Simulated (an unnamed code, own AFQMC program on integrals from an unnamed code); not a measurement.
# SiGeC+ (doublet): AFQMC on the coupled-cluster ladder, cc-pVDZ

Aim: compute SiGeC+ (doublet) with auxiliary-field quantum Monte Carlo on the same integrals as coupled cluster, and set the energies side by side.

Computed with the unnamed code, Gaussian basis, and an in-house AFQMC program on its integrals; all values are calculated. Level: cc-pVDZ, frozen cores.

To be run: PBE (unrestricted); r2SCAN (unrestricted); PBE0 (unrestricted); B3LYP (unrestricted); wB97M-V (unrestricted); B2PLYP (unrestricted); CCSD(T) on UHF; CCSDT(Q) on UHF; Phaseless AFQMC, CISD trial on UHF; Phaseless AFQMC, single-determinant trial on UHF; Free-projection AFQMC, CISD trial on UHF.

1 further run of the same task is left out (it didn't finish).

## (1) What is computed

The geometry is a PBE0/def2-TZVP stationary point (not a proven minimum) of the parent state, kept for this charge and spin. No spin-orbit coupling is included. The filled d shell of Ge may be among the frozen orbitals whatever the setting's name suggests; the logs give the count.

3 atoms, charge 1, spin multiplicity 2.

Atoms are counted from 1 here; the program's logs count them from 0.

Bond lengths: C1–Ge2 1.768 Å, C1–Si3 1.685 Å. Angles: Ge2–C1–Si3 180.0°.

## (2) PBE (unrestricted)

in.yaml reads:

```yaml
crystal:
  periodic: [false, false, false]
  atoms:
    - {symbol: C, position_ang: [0.000000, 0.000000, 0.027600]}
    - {symbol: Ge, position_ang: [0.000000, 0.000000, -1.740100]}
    - {symbol: Si, position_ang: [0.000000, 0.000000, 1.712500]}
basis:
  gaussian: {orbitals: cc-pVDZ}
total_charge: 1
magnetization: {spin_polarized: true, initial_magnetization: 1}
hamiltonian: {xc: {name: PBE}}
output: {orbitals: {seedname: orbitals}}
```

The run is started by

```
$ dft run in.yaml --threads 1 --pin off --events-out ev --progress --plain --max-ram 1382MiB
```

Standard output:

```text
Functional definition: PBE
  name "PBE"
  cite "Perdew, Burke & Ernzerhof, Phys. Rev. Lett. 77, 3865 (1996) doi:10.1103/PhysRevLett.77.3865"
  parent pbe
  parameter kappa = 0.804
  parameter beta = 0.06672455060314922
  exchange = pbe_x(kappa = kappa, mu = beta*pi^2/3)
  correlation = pbe_c(beta = beta)
647 factors; integrals over basis functions are off by at most 9.3e-4 eV
mean field evaluation 1: about -65372.3894 eV, gradient 7.7e1 eV
mean field evaluation 2: about -65241.7154 eV, gradient 8.5e1 eV
mean field evaluation 4: about -65377.9353 eV, gradient 6.8e1 eV
mean field evaluation 8: about -65405.6600 eV, gradient 1.2e1 eV
mean field evaluation 16: about -65406.4767 eV, gradient 1.3e-3 eV
mean field evaluation 32: about -65406.2259 eV, gradient 1.4e-2 eV
mean field -65406.47673427 eV, -2403.6436858823 hartree, gradient 3.6e-6 eV, S^2 0.753366; 4 other end points of the search recorded, 0 dependent functions left out
reference -65406.47676436 eV, -2403.6436869881 hartree; 26, 25 occupied and 33, 34 virtual orbitals, 647 factors
Total energy: -65406.47676436 eV, -2403.6436869881 hartree
```

Wall time 3.8 s (1 thread of Intel Xeon at 2.60GHz (Ice Lake), shared host).

From the report: ⟨S²⟩ of the determinant 0.753 (pure doublet: 0.75).

## (3) r2SCAN (unrestricted)

Changes to in.yaml since step 2:

```diff
@@ -10,3 +10,2 @@
 magnetization: {spin_polarized: true, initial_magnetization: 1}
-hamiltonian: {xc: {name: PBE}}
-output: {orbitals: {seedname: orbitals}}
+hamiltonian: {xc: {name: r2SCAN}}
```

The command is unchanged.

Standard output (excerpt; [...] marks lines left out):

```text
Functional definition: r2SCAN
  name "r2SCAN"
  cite "Furness, Kaplan, Ning, Perdew & Sun, J. Phys. Chem. Lett. 11, 8208 (2020) doi:10.1021/acs.jpclett.0c02405"
  cite "Furness, Kaplan, Ning, Perdew & Sun, J. Phys. Chem. Lett. 11, 9248 (2020) doi:10.1021/acs.jpclett.0c03077"
  parent r2scan
[...]
647 factors; integrals over basis functions are off by at most 9.3e-4 eV
[...]
mean field -65418.29179641 eV, -2404.0778814072 hartree, gradient 7.1e-6 eV, S^2 0.756844; 6 other end points of the search recorded, 0 dependent functions left out
reference -65418.29180700 eV, -2404.0778817966 hartree; 26, 25 occupied and 33, 34 virtual orbitals, 647 factors
Total energy: -65418.29180700 eV, -2404.0778817966 hartree
```

Run time: 18 s. Hardware: 1 thread of Intel Xeon at 2.60GHz (Ice Lake), shared host.

From the report: ⟨S²⟩ of the determinant 0.757 (pure doublet: 0.75).

## (4) PBE0 (unrestricted)

Changes to in.yaml since step 3:

```diff
@@ -10,2 +10,3 @@
 magnetization: {spin_polarized: true, initial_magnetization: 1}
-hamiltonian: {xc: {name: r2SCAN}}
+hamiltonian: {xc: {name: PBE0}}
+output: {orbitals: {seedname: orbitals}}
```

Launched as before.

Standard output (excerpt; [...] marks lines left out):

```text
Functional definition: PBE0
  name "PBE0"
  cite "Adamo & Barone, J. Chem. Phys. 110, 6158 (1999) doi:10.1063/1.478522"
  cite "Perdew, Burke & Ernzerhof, Phys. Rev. Lett. 77, 3865 (1996) doi:10.1103/PhysRevLett.77.3865"
  parent pbe
[...]
647 factors; integrals over basis functions are off by at most 9.3e-4 eV
[...]
mean field -65408.32627668 eV, -2403.7116553120 hartree, gradient 3.4e-6 eV, S^2 0.753890; 6 other end points of the search recorded, 0 dependent functions left out
reference -65408.32629944 eV, -2403.7116561485 hartree; 26, 25 occupied and 33, 34 virtual orbitals, 647 factors
Total energy: -65408.32629944 eV, -2403.7116561485 hartree
```

Wall time 12 s (1 thread of Intel Xeon at 2.60GHz (Ice Lake), shared host).

From the report: ⟨S²⟩ of the determinant 0.754 (pure doublet: 0.75).

## (5) B3LYP (unrestricted)

Changes to in.yaml since step 4:

```diff
@@ -10,3 +10,2 @@
 magnetization: {spin_polarized: true, initial_magnetization: 1}
-hamiltonian: {xc: {name: PBE0}}
-output: {orbitals: {seedname: orbitals}}
+hamiltonian: {xc: {name: B3LYP}}
```

The command is unchanged.

Standard output (excerpt; [...] marks lines left out):

```text
Functional definition: B3LYP
  name "B3LYP"
  cite "Stephens, Devlin, Chabalowski & Frisch, J. Phys. Chem. 98, 11623 (1994) doi:10.1021/j100096a001"
  cite "Becke, Phys. Rev. A 38, 3098 (1988) doi:10.1103/PhysRevA.38.3098"
  cite "Lee, Yang & Parr, Phys. Rev. B 37, 785 (1988) doi:10.1103/PhysRevB.37.785"
  cite "Vosko, Wilk & Nusair, Can. J. Phys. 58, 1200 (1980) doi:10.1139/p80-159"
[...]
647 factors; integrals over basis functions are off by at most 9.3e-4 eV
[...]
mean field -65421.96331011 eV, -2404.2128070470 hartree, gradient 9.0e-6 eV, S^2 0.760259; 8 other end points of the search recorded, 0 dependent functions left out
reference -65421.96351333 eV, -2404.2128145153 hartree; 26, 25 occupied and 33, 34 virtual orbitals, 647 factors
Total energy: -65421.96351333 eV, -2404.2128145153 hartree
```

Run time: 13 s. Hardware: 1 thread of Intel Xeon at 2.60GHz (Ice Lake), shared host.

From the report: ⟨S²⟩ of the determinant 0.760 (pure doublet: 0.75).

## (6) wB97M-V (unrestricted)

Changes to in.yaml since step 5:

```diff
@@ -10,2 +10,3 @@
 magnetization: {spin_polarized: true, initial_magnetization: 1}
-hamiltonian: {xc: {name: B3LYP}}
+hamiltonian: {xc: {name: wB97M-V}}
+output: {orbitals: {seedname: orbitals}}
```

Same command.

Standard output (excerpt; [...] marks lines left out):

```text
Functional definition: wB97M-V
  name "wB97M-V"
  cite "Mardirossian & Head-Gordon, J. Chem. Phys. 144, 214110 (2016) doi:10.1063/1.4952647"
  cite "Becke, J. Chem. Phys. 107, 8554 (1997) doi:10.1063/1.475007"
  cite "Vydrov & Van Voorhis, J. Chem. Phys. 133, 244103 (2010) doi:10.1063/1.3521275"
  # Of w^i u^j: cxij and so on, Table III.
[...]
  gx(w, u) = 1 - cx + cx01*u + cx10*w
  gss(w, u) = css00 + css04*u^4 + css10*w + css20*w^2 + css43*w^4*u^3
  gos(w, u) = cos00 + cos10*w + (cos20 + cos21*u)*w^2 + (cos60 + cos61*u)*w^6
[...]
      + integral(e_c_pw_mod_opposite_spin*gos(b97_w_opposite, b97_u_opposite)) + vv10(b, c)
647 factors; integrals over basis functions are off by at most 9.3e-4 eV
182 factors; integrals over basis functions are off by at most 1.5e-5 eV
[...]
mean field -65416.60424260 eV, -2404.0158649487 hartree, gradient 7.7e-6 eV, S^2 0.753476; 4 other end points of the search recorded, 0 dependent functions left out
reference -65416.60427786 eV, -2404.0158662445 hartree; 26, 25 occupied and 33, 34 virtual orbitals, 647 factors
Total energy: -65416.60427786 eV, -2404.0158662445 hartree
```

It took 25 s on 1 thread of Intel Xeon at 2.60GHz (Ice Lake), shared host; peak memory 0.29 GiB.

From the report: ⟨S²⟩ of the determinant 0.753 (pure doublet: 0.75).

## (7) B2PLYP (unrestricted)

Changes to in.yaml since step 6:

```diff
@@ -10,3 +10,3 @@
 magnetization: {spin_polarized: true, initial_magnetization: 1}
-hamiltonian: {xc: {name: wB97M-V}}
-output: {orbitals: {seedname: orbitals}}
+hamiltonian: {xc: {name: B2PLYP}}
+correlation: {electrons: outside_noble_gas}
```

Launched as before.

Standard output (excerpt; [...] marks lines left out):

```text
Functional definition: B2PLYP
  name "B2PLYP"
  cite "Grimme, J. Chem. Phys. 124, 034108 (2006) doi:10.1063/1.2148954"
  cite "Becke, Phys. Rev. A 38, 3098 (1988) doi:10.1103/PhysRevA.38.3098"
  cite "Lee, Yang & Parr, Phys. Rev. B 37, 785 (1988) doi:10.1103/PhysRevB.37.785"
[...]
647 factors; integrals over basis functions are off by at most 9.3e-4 eV
[...]
mean field -65402.47518770 eV, -2403.4966317579 hartree, gradient 2.6e-6 eV, S^2 0.754876; 7 other end points of the search recorded, 0 dependent functions left out
20 core orbitals not correlated: weight in the atoms' cores, before any rotation towards them, 0.998 or more for the frozen orbitals, at most 0.001 for the correlated occupied ones
reference -65402.47531682 eV, -2403.4966365031 hartree; 6, 5 occupied and 33, 34 virtual orbitals, 647 factors
second order -7.66024810 eV of doubles, -0.00000000 eV of singles
Total energy: -65404.54358381 eV, -2403.5726439130 hartree
```

Wall time 13 s (1 thread of Intel Xeon at 2.60GHz (Ice Lake), shared host).

From the report: ⟨S²⟩ of the determinant 0.755 (pure doublet: 0.75).

## (8) CCSD(T) on UHF

Changes to in.yaml since step 7:

```diff
@@ -10,3 +10,2 @@
 magnetization: {spin_polarized: true, initial_magnetization: 1}
-hamiltonian: {xc: {name: B2PLYP}}
-correlation: {electrons: outside_noble_gas}
+correlation: {method: ccsd_t, electrons: outside_noble_gas, hamiltonian_folder: ham}
```

Same command.

Standard output (excerpt; [...] marks lines left out):

```text
Functional definition: HF
  name "HF"
  cite "Fock, Z. Phys. 61, 126 (1930) doi:10.1007/BF01340294"
  parent pbe
[...]
647 factors; integrals over basis functions are off by at most 9.3e-4 eV
[...]
mean field -65355.41121315 eV, -2401.7670625946 hartree, gradient 1.9e-6 eV, S^2 0.760282; 18 other end points of the search recorded, 0 dependent functions left out
determinant -65355.41121315 eV, -2401.7670625946 hartree, with singles and doubles -65362.29041903 eV, -2402.0198687477 hartree
determinant -65354.26100197 eV, -2401.7247931131 hartree, with singles and doubles -65361.73477141 eV, -2401.9994490744 hartree
determinant -65352.68536105 eV, -2401.6668893773 hartree, with singles and doubles -65358.93053786 eV, -2401.8963953921 hartree
determinant -65352.47997563 eV, -2401.6593416023 hartree, with singles and doubles -65359.25334478 eV, -2401.9082583277 hartree
determinant -65352.36794351 eV, -2401.6552244981 hartree, with singles and doubles -65359.12977523 eV, -2401.9037172305 hartree
determinant -65352.26210865 eV, -2401.6513351386 hartree, with singles and doubles -65358.84483894 eV, -2401.8932460148 hartree
determinant -65352.16449332 eV, -2401.6477478416 hartree, with singles and doubles -65359.17069716 eV, -2401.9052210835 hartree
determinant -65352.05121598 eV, -2401.6435849759 hartree, with singles and doubles -65358.93910154 eV, -2401.8967101017 hartree
20 core orbitals not correlated: weight in the atoms' cores, before any rotation towards them, 0.998 or more for the frozen orbitals, at most 0.001 for the correlated occupied ones
reference -65355.41121315 eV, -2401.7670625946 hartree; 6, 5 occupied and 33, 34 virtual orbitals, 647 factors
second order -5.88236019 eV of doubles, -0.00000000 eV of singles
cycle   1  -6.87913720 eV  change    6.9e-5 eV  update   6.8e-4
[...]
cycle   7  -6.87926776 eV  change    4.5e-6 eV  update   3.6e-6
perturbative correction -0.29987948 eV, -0.0110203675 hartree
Total energy: -65362.59036039 eV, -2402.0308913892 hartree
```

Wall time 35 s (1 thread of Intel Xeon at 2.60GHz (Ice Lake), shared host).

From the report: ⟨S²⟩ of the determinant 0.760 (pure doublet: 0.75); correlation -7.1791 eV; T1 0.018; largest double amplitude 0.06.

This run also writes the integrals to the folder ham.

(Continued in part 2 of 2.)
